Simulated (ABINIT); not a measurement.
**Al2Pd: single point with PBEsol**

Crystal: Al2Pd.

```xyz
3
Lattice="0.0000 2.9495 2.9495 2.9495 0.0000 2.9495 2.9495 2.9495 0.0000" Properties=species:S:1:pos:R:3 pbc="T T T"
Pd    0.0000    0.0000    0.0000
Al    4.4243    4.4243    4.4243
Al    1.4748    1.4748    1.4748
```

The cell comes from a database or a generator and needn't be the stable form of this composition.

```json
{
  "Program": "ABINIT 10.8.3 (patched build)",
  "Task": "single point",
  "Functional": "PBEsol",
  "Potentials or basis": "PseudoDojo NC SR PBEsol v0.4.1 standard",
  "Cutoff": "1116 eV",
  "k mesh": "8 × 8 × 8",
  "Occupations": "fermi-dirac, width 0.05 eV",
  "Spin": "no spin polarisation"
}
```

```
Pressure                                              : -0.7 GPa
Band gap on the k mesh                                : none (metal or under the smearing width)
Valence electrons inside the program's atomic spheres : Pd 15.33; Al 0.89
```

Levels at points of the mesh, in eV from the Fermi level:
```csv
k point,band 10,band 11,band 12,band 13,band 14,band 15
"(0.00, 0.00, 0.00)",-3.72,3.20,4.01,4.01,4.01,4.54
"(0.50, 0.00, 0.00)",-3.56,-3.37,1.21,1.21,3.89,4.38
"(0.50, 0.50, 0.00)",-3.35,-2.80,-1.45,-1.45,2.18,3.10
```

Wall time 83 s on 1 thread of Arm Neoverse V1, on a shared host, peak memory 0.11 GiB.
